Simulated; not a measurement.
# InSb: response to strain

InSb is deformed so: x and y strained by +1 %, z held. What stress and forces result, by LAPW, PAW and all-electron datasets made for the crystal?

Computed with an electronic-structure code (DFT PBE, scalar-relativistic, unless a step's input says otherwise).

## Step 1: Starting point

It takes space group F-43m (No. 216, cubic). The conventional cell has a = 6.478 Å, b = 6.478 Å, c = 6.478 Å, α = 90.00°, β = 90.00°, γ = 90.00°. In (site symmetry -43m) has 4 Sb at 2.81 Å as nearest neighbours. Sb (site symmetry -43m) has 4 In at 2.81 Å as nearest neighbours.

Structure file:

```xyz
2
Lattice="0.0000 3.2391 3.2391 3.2391 0.0000 3.2391 3.2391 3.2391 0.0000" Properties=species:S:1:pos:R:3 pbc="T T T"
In    0.0000    0.0000    0.0000
Sb    4.8586    4.8586    4.8586
```

Atoms are numbered in the order of the input: In1, Sb2.

## Step 2: The deformed structure

Space group F-43m before, I-4m2 after.

## Step 3: Full-potential LAPW

File input.yaml:

```yaml
crystal:
  lattice:
    - [0.0, 3.271491, 3.2391]
    - [3.271491, 0.0, 3.2391]
    - [3.271491, 3.271491, 0.0]
  atoms:
    - { symbol: In, position: [0.0, 0.0, 0.0] }
    - { symbol: Sb, position: [0.75, 0.75, 0.75] }
kpoints:
  mp_grid: { grid: [9, 9, 9] }
scf:
  occupations: { method: fermi_dirac, width: 0.05 }
hamiltonian:
  xc: pbe
  pseudopotentials: { kind: all_electron, lapw: { basis_error: 0.00025 } }
output:
  forces: true
  stress: true
  eigenvalues: true
```

The log of the run, shortened:

```text
LAPW: plane waves up to 8.726 Å⁻¹, error target 2.5e-4 eV per atom; small_component_spin mean_spin; In in spheres of 1.416 Å, 21 of its electrons in bands, Dirac shells []; Sb in spheres of 1.407 Å, 23 of its electrons in bands, Dirac shells []
[...]
Pseudopotentials: kind: all_electron
Pseudopotential: In, LAPW, valence charge 21, Koelling and Harmon's equation, gaussian nucleus
Pseudopotential: Sb, LAPW, valence charge 23, Koelling and Harmon's equation, gaussian nucleus
Functional definition: PBE
[...]
Crystal: 2 atoms, lattice volume = 69.334 Å³
Basis set: ecut = 290.1080304423245 eV, 749 PW (Γ), exchange–correlation at level 2
Bands: 27, of which v1, the nominal top of the filled ones, is band 22 counted from 1 (21 counted from 0)
Symmetry: 8 space group operations
Space group: I-4m2 (ITA 119), of the structure as read, at distance tolerance 4.1e-5 Å
k-points: 75 of 729 (time reversal used)
[...]
SCF iter   1: F=—  HF=-336414.491973 eV  |F-HF|=—  |Δ(HF+E_count)|=         —  Δρ=1.89e-2  dr2=3.99e-1  ethr=9.03e-4  ⟨swp⟩=2.5  Hψ=13011  notcnv=0
[...]
the basis was enlarged: its passes take 482.9 KiB over the memory plan, 1 of 1 planned eigensolver slots
[...]
SCF iter   6: F=-336414.391652 eV  HF=-336414.391652 eV  |F-HF|=2.16e-7  |Δ(HF+E_count)|=   1.52e-5  Δρ=9.77e-6  dr2=8.43e-8  ethr=1.12e-8  ⟨swp⟩=3.0  Hψ=5929  notcnv=0
[...]
SCF converged after 6 iterations
Free energy (F): -336414.391652 eV
[...]
E sigma→0 (E₀):  -336414.391437 eV
Entropy (-TS):   -0.000431 eV (-0.215 meV/atom)
Fermi energy:    9.590444 eV
[...]
--- Forces (eV/Å), atoms counted from 1 ---
  atom   1  In    -0.00000000    -0.00000000     0.00000000
  atom   2  Sb     0.00000000     0.00000000    -0.00000000
[...]
--- Stress (GPa, compression-positive) ---
        2.092830      -0.000000      -0.000000
       -0.000000       2.092830      -0.000000
       -0.000000      -0.000000       2.342019
  P = ⅓ Tr σ = 2.1759 GPa (21.759 kbar)
--- Band table (eV; the first three rows and the last of 75) ---
  k-point 0: bands = ["-134.2222", "-105.9014", "-87.1905", "-87.1905", "-87.1900", "-64.3841", "-64.3822", "-64.3822", "-19.0139", "-19.0131", "-19.0131", "-18.9985", "-18.9976", "-5.0274", "-5.0274", "-5.0257", "-4.9480", "-4.9470", "-1.0652", "9.2280", "9.5147", "9.5147", "9.5626", [...]
[...]
```

Wall time 35 s (1 thread, shared host).

This run gives: pressure 2.18 GPa.

## Step 4: Frozen-core PAW

input.yaml, as its differences from that of step 3:

```diff
@@ -14,3 +14,3 @@
   xc: pbe
-  pseudopotentials: { kind: all_electron, lapw: { basis_error: 0.00025 } }
+  pseudopotentials: { kind: paw }
 output:
@@ -19 +19,2 @@
   eigenvalues: true
+  efg: { contact_densities: true }
```

The log of the run, shortened:

```text
In, Sb: output.efg is read without spin–orbit coupling, which moves field gradients at and beside such atoms by some per cent and up to a factor of two; PAW files take it under magnetization.noncollinear and magnetization.spin_orbit
[...]
Pseudopotentials: kind: paw
Pseudopotential: In, paw, valence charge 13, recommended cutoff 420 eV (normal)
Pseudopotential: Sb, paw, valence charge 15, recommended cutoff 420 eV (normal)
[... 1 set-up line as earlier in the session ...]
[...]
Crystal: 2 atoms, lattice volume = 69.334 Å³
Basis set: ecut = 420 eV, 1363 PW (Γ), exchange–correlation on 64×64×64 points (8 copies of the dense FFT grid, shifted against one another)
Bands: 18, of which v1, the nominal top of the filled ones, is band 14 counted from 1 (13 counted from 0)
[... 2 set-up lines as earlier in the session ...]
[...]
  atom   1  In     0.00000000     0.00000000     0.00000000
  atom   2  Sb    -0.00000000     0.00000000    -0.00000000
[...]
--- Stress (GPa, compression-positive) ---
        2.085968      -0.000000      -0.000000
       -0.000000       2.085968      -0.000000
       -0.000000      -0.000000       2.335412
  P = ⅓ Tr σ = 2.1691 GPa (21.691 kbar)
--- PAW observables at the nuclei: V_zz in 10²¹ V/m², potentials from the cell's mean, atoms counted from 1 ---
  atom   1  In V_zz =    +0.301975   η = 0.0000   by run symmetry: allowed
            electrostatic potential = -7936.422672 V   contact ρ = 1133023.960462 e/Å³
  atom   2  Sb V_zz =    -0.243236   η = 0.0000   by run symmetry: allowed
            electrostatic potential = -8407.392825 V   contact ρ = 1350071.528134 e/Å³
--- Band table (eV; the first three rows and the last of 75) ---
  k-point 0: bands = ["-21.4023", "-21.4014", "-21.4014", "-21.3869", "-21.3859", "-7.4189", "-7.4189", "-7.4169", "-7.3395", "-7.3382", "-3.4584", "6.8335", "7.1220", "7.1220", "7.1700", "10.0979", "10.1202", "10.1202"]
[...]
```

Wall time 9.3 s (1 thread, shared host).

Read from it: pressure 2.17 GPa; Vzz In1 0.30 (η = 0.00), Sb2 -0.24 (η = 0.00) (10²¹ V/m²).

## Step 5: All-electron PAW on datasets made for the crystal

input.yaml, as its differences from that of step 4:

```diff
@@ -14,3 +14,3 @@
   xc: pbe
-  pseudopotentials: { kind: paw }
+  pseudopotentials: { kind: all_electron, datasets: crystal }
 output:
```

The log of the run, shortened:

```text
[...]
In, Sb: output.efg is read without spin–orbit coupling, which moves field gradients at and beside such atoms by some per cent and up to a factor of two; PAW files take it under magnetization.noncollinear and magnetization.spin_orbit
[...]
[... 1 set-up line as earlier in the session ...]
Pseudopotential: In, paw, valence charge 13, recommended cutoff 240 eV (normal), Koelling and Harmon's equation, gaussian nucleus
Pseudopotential: Sb, paw, valence charge 15, recommended cutoff 240 eV (normal), Koelling and Harmon's equation, gaussian nucleus
[... 1 set-up line as earlier in the session ...]
[...]
Crystal: 2 atoms, lattice volume = 69.334 Å³
Basis set: ecut = 240 eV, 577 PW (Γ), exchange–correlation on 48×48×48 points (8 copies of the dense FFT grid, shifted against one another)
Bands: 13, of which v1, the nominal top of the filled ones, is band 9 counted from 1 (8 counted from 0)
[... 1 set-up line as earlier in the session ...]
[...]
  atom   1  In     0.00000000     0.00000000    -0.00000000
  atom   2  Sb    -0.00000000    -0.00000000     0.00000000
[...]
--- Stress (GPa, compression-positive) ---
        2.092643       0.000000      -0.000000
       -0.000000       2.092643      -0.000000
       -0.000000      -0.000000       2.341844
  P = ⅓ Tr σ = 2.1757 GPa (21.757 kbar)
  It holds what live shells' own plane waves past their cutoff add
--- PAW observables at the nuclei: V_zz in 10²¹ V/m², potentials from the cell's mean, atoms counted from 1 ---
  atom   1  In V_zz =    +0.304943   η = 0.0000   by run symmetry: allowed
            electrostatic potential = -7936.348639 V   contact ρ = 1132965.030150 e/Å³
  atom   2  Sb V_zz =    -0.235916   η = 0.0000   by run symmetry: allowed
            electrostatic potential = -8407.342697 V   contact ρ = 1349956.595336 e/Å³
--- Band table (eV; the first three rows and the last of 75) ---
  k-point 0: bands = ["-5.0267", "-5.0267", "-5.0250", "-4.9473", "-4.9463", "-1.0650", "9.2284", "9.5148", "9.5148", "9.5628", "12.4916"]
[...]
```

Run time: 13 s. Hardware: 1 thread, shared host.

This run gives: pressure 2.18 GPa; Vzz In1 0.30 (η = 0.00), Sb2 -0.24 (η = 0.00) (10²¹ V/m²).

## Step 6: Stress and forces compared

Stress (GPa, compression positive):

| method | xx | yy | zz | yz | xz | xy |
| --- | --- | --- | --- | --- | --- | --- |
| LAPW | 2.09 | 2.09 | 2.34 | 0.00 | 0.00 | 0.00 |
| PAW | 2.09 | 2.09 | 2.34 | 0.00 | 0.00 | 0.00 |
| crystal datasets | 2.09 | 2.09 | 2.34 | 0.00 | 0.00 | 0.00 |

```
          method  pressure (GPa)  Vzz In1 (10²¹ V/m²)  Vzz Sb2 (10²¹ V/m²)  SCF cycles, all passes   time
            LAPW            2.18                    –                    –                       6   35 s
             PAW            2.17                 0.30                -0.24                       6  9.3 s
crystal datasets            2.18                 0.30                -0.24                       7   13 s
```

## Step 7: What came out

| quantity | value |
| --- | --- |
| pressure | LAPW 2.18, PAW 2.17, crystal datasets 2.18 GPa |
| largest shear or deviatoric stress (LAPW) | 0.17 GPa |

The largest part of the stress beyond the pressure is 0.17 GPa in size, in the zz component; the atoms are carried along and not relaxed. No run of the undeformed cell stands beside it, so the pressure holds what the given cell had before the change. PAW: stress within 0.01 GPa of LAPW. Crystal datasets: stress within 0.01 GPa of LAPW.
